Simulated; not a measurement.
Born–Oppenheimer molecular dynamics of a periodic cell of 29 atoms, Rb₆Zn₆F₁₇ (host RbZnF3, host structure P6_3/mmc, one F atom removed), cell charge +1. It goes on from the last frame of an earlier run, with new velocities.

Theory: DFT LDA, scalar-relativistic, plane waves, PAW. Settings: cutoff 420 eV, k mesh 2x2x1, fermi-dirac smearing 0.05 eV, no spin polarisation.

| Property | Result |
| --- | --- |
| ensemble | NVT, Langevin thermostat |
| time step | 3 fs |
| steps asked | 110 |
| set temperature | 2400 K |
| friction | 0.01 /fs |
| seed | 385251 |

First frame:

```xyz
29
Lattice="6.0058 0.0000 0.0000 -3.0029 5.2011 0.0000 0.0000 0.0000 14.7024" Properties=species:S:1:pos:R:3
Rb 3.391 1.811 13.525
Rb -0.184 3.491 6.412
Rb 0.240 3.770 0.934
Rb 2.916 1.855 8.842
Rb 0.021 -0.007 3.355
Rb 0.360 0.424 11.093
Zn 3.217 2.075 2.028
Zn 0.118 3.380 9.674
Zn 0.159 3.678 12.304
Zn 3.445 1.762 5.335
Zn 0.215 -0.087 -0.183
Zn -0.042 0.017 7.339
F 0.390 1.570 13.666
F 1.513 4.125 13.462
F -1.259 4.170 13.522
F 5.090 0.859 5.873
F 1.725 1.212 0.842
F 3.220 3.549 6.000
F 1.999 1.210 6.390
F -0.224 1.863 8.377
F -1.974 4.335 8.492
F 4.503 1.054 0.941
F 3.478 3.903 1.019
F 1.518 4.043 8.445
F -1.179 2.602 11.079
F 3.022 0.440 3.642
F 1.652 2.691 10.874
F 0.443 5.000 11.013
F 4.272 2.955 3.343
```

(1) What does the run give?

(2) What happens to the structure?

(3) How do temperature and energy run in time?

Results:

(1) The run went to its last step.

| Quantity | Value |
| --- | --- |
| steps done | 110 |
| time covered | 330 fs |
| mean temperature over the second half | 2223 K |
| spread of the potential energy over the second half | 55.3 meV per atom |
| mean potential energy of the second half above the start | 126.9 meV per atom |

A run of 0.33 ps of so small a system gives no equilibrium averages. Limits of this set-up: coarse k mesh, charged cell in a uniform background, uncorrected.

(2) Mean squared displacements from the first frame to the last, about the centre of mass: Rb 0.39 Å², Zn 0.57 Å², F 1.04 Å². Another seed would give other details.

(3) 
```json
{"time (fs)": "0.0", "T (K)": "2317", "potential energy less start (eV)": "0.000"}
{"time (fs)": "27.0", "T (K)": "1940", "potential energy less start (eV)": "1.411"}
{"time (fs)": "54.0", "T (K)": "1565", "potential energy less start (eV)": "2.853"}
{"time (fs)": "81.0", "T (K)": "1576", "potential energy less start (eV)": "3.885"}
{"time (fs)": "108.0", "T (K)": "2151", "potential energy less start (eV)": "3.338"}
{"time (fs)": "135.0", "T (K)": "2592", "potential energy less start (eV)": "2.154"}
{"time (fs)": "162.0", "T (K)": "1875", "potential energy less start (eV)": "3.007"}
{"time (fs)": "189.0", "T (K)": "2112", "potential energy less start (eV)": "2.824"}
{"time (fs)": "216.0", "T (K)": "2527", "potential energy less start (eV)": "2.365"}
{"time (fs)": "243.0", "T (K)": "1967", "potential energy less start (eV)": "2.303"}
{"time (fs)": "270.0", "T (K)": "2155", "potential energy less start (eV)": "3.340"}
{"time (fs)": "297.0", "T (K)": "2481", "potential energy less start (eV)": "5.487"}
{"time (fs)": "324.0", "T (K)": "2502", "potential energy less start (eV)": "6.161"}
```

Time of the run: 17 min on 2 CPU threads of a shared host.
